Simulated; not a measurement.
# Ionising oxygen step by step, O to O⁷⁺

Aim: the successive ionisation energies of oxygen, each ion in the ground configuration that NIST lists, set against the tabulated values. Each value is a difference of total energies (Δ-SCF).

The numbers are computed with a radial shooting solver on a logarithmic mesh, Libxc functionals (scalar-relativistic Kohn-Sham, r2SCAN, spin-polarised, spherical densities, finite nucleus; open shells are filled with parallel spins first), except any that are marked as measured or tabulated.

## 1. Starting point

```
element             : oxygen (Z = 8)
charges             : 0 to 7
first configuration : [He] 2s2 2p4
last configuration  : 1s1
```

The outer shells:

O
```
[He] core
2s [↑↓]
2p [↑↓][↑ ][↑ ]
```

O⁷⁺
```
1s [↑ ]
```

## 2. O, [He] 2s2 2p4

Settings of this run:

```text
Z 8
configuration [He] 2s2 2p4
relativity scalar-relativistic
functional r2scan,r2scan
spin polarised
nucleus finite rms 2.6991 fm
c 137.035999084
```

## 3. O⁺, [He] 2s2 2p3

Input: that of step 2 with these lines changed.

```diff
@@ -1,3 +1,3 @@
 Z 8
-configuration [He] 2s2 2p4
+configuration [He] 2s2 2p3
 relativity scalar-relativistic
```

## 4. O²⁺, [He] 2s2 2p2

Input: that of step 3 with these lines changed.

```diff
@@ -1,3 +1,3 @@
 Z 8
-configuration [He] 2s2 2p3
+configuration [He] 2s2 2p2 3s0 3p0
 relativity scalar-relativistic
```

## 5. O³⁺, [He] 2s2 2p1

Input: that of step 4 with these lines changed.

```diff
@@ -1,3 +1,3 @@
 Z 8
-configuration [He] 2s2 2p2 3s0 3p0
+configuration [He] 2s2 2p1
 relativity scalar-relativistic
```

## 6. O⁴⁺, [He] 2s2

Input: that of step 5 with these lines changed.

```diff
@@ -1,3 +1,3 @@
 Z 8
-configuration [He] 2s2 2p1
+configuration [He] 2s2 2p0 3s0
 relativity scalar-relativistic
```

## 7. O⁵⁺, [He] 2s1

Input: that of step 6 with these lines changed.

```diff
@@ -1,3 +1,3 @@
 Z 8
-configuration [He] 2s2 2p0 3s0
+configuration [He] 2s1
 relativity scalar-relativistic
```

## 8. O⁶⁺, [He]

Input: that of step 7 with these lines changed.

```diff
@@ -1,3 +1,3 @@
 Z 8
-configuration [He] 2s1
+configuration [He]
 relativity scalar-relativistic
```

## 9. O⁷⁺, 1s1

Input: that of step 8 with these lines changed.

```diff
@@ -1,3 +1,3 @@
 Z 8
-configuration [He]
+configuration 1s1
 relativity scalar-relativistic
```

Q: Predict the outcome of this session. Wanted: for each run, species; configuration; Δ-SCF; −ε(HOMO); NIST; error.

**Answer**, as computed:

```csv
species,configuration,Δ-SCF (eV),−ε(HOMO) (eV),NIST (eV),error (%)
O,[He] 2s2 2p4,12.886,6.785,13.618 (exp.),-5.4
O⁺,[He] 2s2 2p3,36.322,27.293,35.121 (exp.),+3.4
O²⁺,[He] 2s2 2p2,55.900,45.759,54.936 (semi-emp.),+1.8
O³⁺,[He] 2s2 2p1,77.195,66.338,77.414 (exp.),-0.3
O⁴⁺,[He] 2s2,111.94,103.21,113.90 (exp.),-1.7
O⁵⁺,[He] 2s1,137.93,128.89,138.12 (semi-emp.),-0.1
O⁶⁺,[He],739.62,697.60,739.33 (theory),+0.0
O⁷⁺,1s1,871.52,826.49,871.41 (theory),+0.0
```

Reference values: NIST Atomic Spectra Database (exp. measured, semi-emp. semi-empirical, theory a theoretical value adopted there). The steepest step, after dividing by the final charge, comes at O⁶⁺ in [He], where the value goes from 137.93 to 739.62 eV. There the highest level belongs to another shell. The Δ-SCF values miss the measured or semi-empirical entries by -0.4 % in the signed mean; the largest miss is -5.4 % (O). Minus the highest eigenvalue gives 53 to 95 % of the Δ-SCF value along the ladder. Open shells are spherical and high-spin; term and fine-structure splittings are not resolved.

**Sources of the measured values.**

NIST Atomic Spectra Database reports: ionisation energy of O 13.6181 eV; ionisation energy of O⁺ 35.1211 eV; ionisation energy of O³⁺ 77.4135 eV; ionisation energy of O⁴⁺ 113.899 eV.

Time and hardware: 8 timed runs behind this took 0.05 to 5.6 s of wall time each (median 0.14 s), on one thread (processor not recorded).
